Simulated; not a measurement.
Geometry optimisation, DFT PBEsol, scalar-relativistic, plane waves, PAW.

Input:

```yaml
crystal:
  lattice:
    - [6.875851, 0.0, 0.0]
    - [0.0, 7.011704, 0.0]
    - [0.0, 0.0, 7.012609]
  atoms:
    - { symbol: Si, position: [0.7506911, 0.743594, 0.6951382] }
    - { symbol: Si, position: [0.0076636, 0.5550841, 0.9955779] }
    - { symbol: Si, position: [0.4923364, 0.4449159, 0.4955779] }
    - { symbol: Si, position: [0.2506911, 0.756406, 0.3048618] }
    - { symbol: Si, position: [0.7493089, 0.256406, 0.1951382] }
    - { symbol: Si, position: [0.9923364, 0.0550841, 0.5044221] }
    - { symbol: Si, position: [0.2493089, 0.243594, 0.8048618] }
    - { symbol: Si, position: [0.5076636, 0.9449159, 0.0044221] }
    - { symbol: O, position: [0.0586808, 0.1800387, 0.6862984] }
    - { symbol: O, position: [0.9413192, 0.6800387, 0.8137016] }
    - { symbol: O, position: [0.5753533, 0.80375, 0.835677] }
    - { symbol: O, position: [0.6896692, 0.0791392, 0.0604663] }
    - { symbol: O, position: [0.0753533, 0.69625, 0.164323] }
    - { symbol: O, position: [0.1896692, 0.4208608, 0.9395337] }
    - { symbol: O, position: [0.1768765, 0.9303416, 0.4362192] }
    - { symbol: O, position: [0.6768765, 0.5696584, 0.5637808] }
    - { symbol: O, position: [0.4413192, 0.8199613, 0.1862984] }
    - { symbol: O, position: [0.9246467, 0.19625, 0.335677] }
    - { symbol: O, position: [0.3103308, 0.5791392, 0.4395337] }
    - { symbol: O, position: [0.5586808, 0.3199613, 0.3137016] }
    - { symbol: O, position: [0.3231235, 0.0696584, 0.9362192] }
    - { symbol: O, position: [0.8103308, 0.9208608, 0.5604663] }
    - { symbol: O, position: [0.8231235, 0.4303416, 0.0637808] }
    - { symbol: O, position: [0.4246467, 0.30375, 0.664323] }
    - { symbol: Ga, position: [0.8995862, 0.514645, 0.3436077], spin: 1.0 }
magnetization:
  spin_polarized: true
basis:
  ecutwfc: 420.0
kpoints:
  mp_grid: { grid: [1, 1, 1] }
hamiltonian:
  xc: pbesol
  pseudopotentials: { kind: paw, paw: { folder: soft_1 } }
scf:
  occupations: { method: fermi_dirac, width: 0.05 }
  lower_state_search: "off"
relax:
  f_tol: 0.08
  max_steps: 25
  adjacent_minimum: "off"
output:
  write_density: true
  write_potential: true
  elf: true
  volumetric_format: npy
```

Launched with:

```bash
$ dft run input.yaml --threads 1 --pin off --max-ram 3072MiB --backend cpu --events-out ev --progress --plain --runs-dir out
```

Question: Where does it end, and by what steps?

Answer: The forces met the threshold. The force dipped under the threshold on the way, but the program's further checks kept it going. Limits of this set-up: coarse k mesh, PAW files made for another functional, a small cell, in which the defect meets its images. After 23 steps the energy has fallen by 3.001 eV; Ga25 moved furthest, 1.12 Å. Parted: Si2–Ga25 (2.57 → 3.30 Å), O13–Ga25 (2.16 → 2.64 Å), O23–Ga25 (2.12 → 3.01 Å).

```json
{"step": "0", "energy less start (eV)": "0.0000", "largest force component (eV/Å)": "4.654", "accepted": "yes"}
{"step": "1", "energy less start (eV)": "-1.1459", "largest force component (eV/Å)": "2.991", "accepted": "yes"}
{"step": "2", "energy less start (eV)": "-1.9012", "largest force component (eV/Å)": "1.349", "accepted": "yes"}
{"step": "3", "energy less start (eV)": "-2.4836", "largest force component (eV/Å)": "0.589", "accepted": "yes"}
{"step": "4", "energy less start (eV)": "-2.5515", "largest force component (eV/Å)": "0.354", "accepted": "yes"}
{"step": "5", "energy less start (eV)": "-2.7222", "largest force component (eV/Å)": "0.359", "accepted": "yes"}
{"step": "6", "energy less start (eV)": "-2.8041", "largest force component (eV/Å)": "0.298", "accepted": "yes"}
{"step": "7", "energy less start (eV)": "-2.8769", "largest force component (eV/Å)": "0.416", "accepted": "yes"}
{"step": "8", "energy less start (eV)": "-2.8730", "largest force component (eV/Å)": "0.917", "accepted": "no"}
{"step": "9", "energy less start (eV)": "-2.9219", "largest force component (eV/Å)": "0.155", "accepted": "yes"}
{"step": "10", "energy less start (eV)": "-2.9335", "largest force component (eV/Å)": "0.220", "accepted": "yes"}
{"step": "11", "energy less start (eV)": "-2.9185", "largest force component (eV/Å)": "0.338", "accepted": "no"}
{"step": "12", "energy less start (eV)": "-2.9510", "largest force component (eV/Å)": "0.097", "accepted": "yes"}
{"step": "13", "energy less start (eV)": "-2.9590", "largest force component (eV/Å)": "0.048", "accepted": "yes"}
{"step": "14", "energy less start (eV)": "-2.9655", "largest force component (eV/Å)": "0.086", "accepted": "yes"}
{"step": "15", "energy less start (eV)": "-2.9694", "largest force component (eV/Å)": "0.103", "accepted": "yes"}
{"step": "16", "energy less start (eV)": "-2.9740", "largest force component (eV/Å)": "0.064", "accepted": "yes"}
{"step": "17", "energy less start (eV)": "-2.9740", "largest force component (eV/Å)": "0.064", "accepted": "yes"}
{"step": "18", "energy less start (eV)": "-2.9829", "largest force component (eV/Å)": "0.069", "accepted": "yes"}
{"step": "19", "energy less start (eV)": "-2.9889", "largest force component (eV/Å)": "0.084", "accepted": "yes"}
{"step": "20", "energy less start (eV)": "-2.9922", "largest force component (eV/Å)": "0.098", "accepted": "yes"}
{"step": "21", "energy less start (eV)": "-2.9954", "largest force component (eV/Å)": "0.102", "accepted": "yes"}
{"step": "22", "energy less start (eV)": "-2.9941", "largest force component (eV/Å)": "0.145", "accepted": "no"}
{"step": "23", "energy less start (eV)": "-3.0011", "largest force component (eV/Å)": "0.038", "accepted": "yes"}
```

```xyz
25
Lattice="6.8759 0.0000 0.0000 0.0000 7.0117 0.0000 0.0000 0.0000 7.0126" Properties=species:S:1:pos:R:3
Si 5.152 5.292 4.961
Si -0.116 4.007 7.100
Si 3.516 3.031 3.653
Si 2.019 5.345 2.033
Si 5.212 1.862 1.450
Si 6.874 0.113 3.252
Si 1.360 1.679 5.526
Si 3.381 6.925 -0.175
O 0.156 1.157 4.523
O 6.324 5.177 6.070
O 3.875 6.087 5.528
O 4.461 1.030 0.221
O 0.719 4.766 1.251
O 0.827 2.865 6.469
O 1.475 6.490 3.047
O 4.723 3.771 4.490
O 3.170 5.891 1.057
O 6.411 0.778 1.849
O 2.682 4.164 2.892
O 4.046 1.930 2.606
O 1.899 0.484 6.471
O 5.722 6.045 3.641
O 5.417 3.292 0.631
O 2.620 2.217 4.692
Ga 6.770 3.351 3.324
```

Time of the run: 2.9 min on 1 thread of Arm Neoverse V1, with other jobs on the host, peak memory 0.49 GiB.
